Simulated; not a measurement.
# CO on a Ir(111) slab cut from the Fm-3m phase: tilt and azimuth of an adsorbed molecule

Computed with an electronic-structure code (DFT PBE, scalar-relativistic, plane waves, PAW, unless a step's input says otherwise).

**1. The structure to begin with**

Symmetry: Fm-3m, No. 225, cubic system. Conventional cell: a = 3.871 Å, b = 3.871 Å, c = 3.871 Å, α = 90.00°, β = 90.00°, γ = 90.00°. Ir (site symmetry m-3m) is surrounded by 12 Ir at 2.74 Å.

Structure file:

```cif
data_structure
_symmetry_space_group_name_H-M 'P 1'
_symmetry_Int_Tables_number 1
_cell_length_a 2.7370
_cell_length_b 2.7370
_cell_length_c 2.7370
_cell_angle_alpha 60.000
_cell_angle_beta 60.000
_cell_angle_gamma 60.000
_cell_volume 14.50
loop_
_atom_site_label
_atom_site_type_symbol
_atom_site_fract_x
_atom_site_fract_y
_atom_site_fract_z
_atom_site_occupancy
Ir1 Ir 0.00000 0.00000 0.00000 1
```

This cell was relaxed beforehand with the same method: volume 14.50 Å³/atom, gap on the mesh none (metal).

**5. Plan of the scan**

Atoms count from 1 in the order of the input.

CO stands on one site of a rigid substrate at a fixed height and bond length while its axis is turned; the height is held at 1.75 Å.

The axes are (1) tilt of the C13-O14 axis from the surface normal: 7 values from 0 to 90 °; (2) azimuth of the C13-O14 axis from a direction equivalent to the long diagonal of the hexagonal surface cell: 12 values from 0 to 330 °, periodic.

Nothing else is relaxed. Points are written as (first, second).

(The set-up runs are not shown.)

**6. Grid point (15°, 120°)**

Input file input.yaml:

```yaml
crystal:
  lattice:
    - [5.4739356548, 0.0, 0.0]
    - [-2.7369678274, 4.7405673357, 0.0]
    - [0.0, 0.0, 22.3428625637]
  atoms:
    - { symbol: Ir, position: [0.3333333333, 0.1666666667, 0.1790280896] }
    - { symbol: Ir, position: [0.3333333333, 0.6666666667, 0.1790280896] }
    - { symbol: Ir, position: [0.8333333333, 0.1666666667, 0.1790280896] }
    - { symbol: Ir, position: [0.8333333333, 0.6666666667, 0.1790280896] }
    - { symbol: Ir, position: [0.1666666667, 0.3333333333, 0.276216175] }
    - { symbol: Ir, position: [0.1666666667, 0.8333333333, 0.276216175] }
    - { symbol: Ir, position: [0.6666666667, 0.3333333333, 0.276216175] }
    - { symbol: Ir, position: [0.6666666667, 0.8333333333, 0.276216175] }
    - { symbol: Ir, position: [0.0, 0.0, 0.3734016866] }
    - { symbol: Ir, position: [0.0, 0.5, 0.3734016866] }
    - { symbol: Ir, position: [0.5, 0.0, 0.3734016866] }
    - { symbol: Ir, position: [0.5, 0.5, 0.3734016866] }
    - { symbol: C, position: [0.5, 0.25, 0.4517264757] }
    - { symbol: O, position: [0.5316659353, 0.2183338337, 0.5018755538] }
basis:
  ecutwfc: 420
kpoints:
  mp_grid: { grid: [6, 6, 1] }
hamiltonian:
  xc: pbe
scf:
  occupations: { method: gaussian, width: 0.1 }
output:
  forces: true
  eigenvalues: true
efield:
  axis: 3
  dipole_correction: true
  ramp_width: 0.04
```

Started as:

```bash
dft run input.yaml --threads 4 --pin off --max-ram 12288MiB --backend cpu --events-out ev --progress --plain --runs-dir out
```

**Question.** How long does this run take on 4 threads of Intel Xeon 6975P-C (Granite Rapids), shared host, and how much memory does it need?

About 16 s, with a peak of 2.2 GiB.
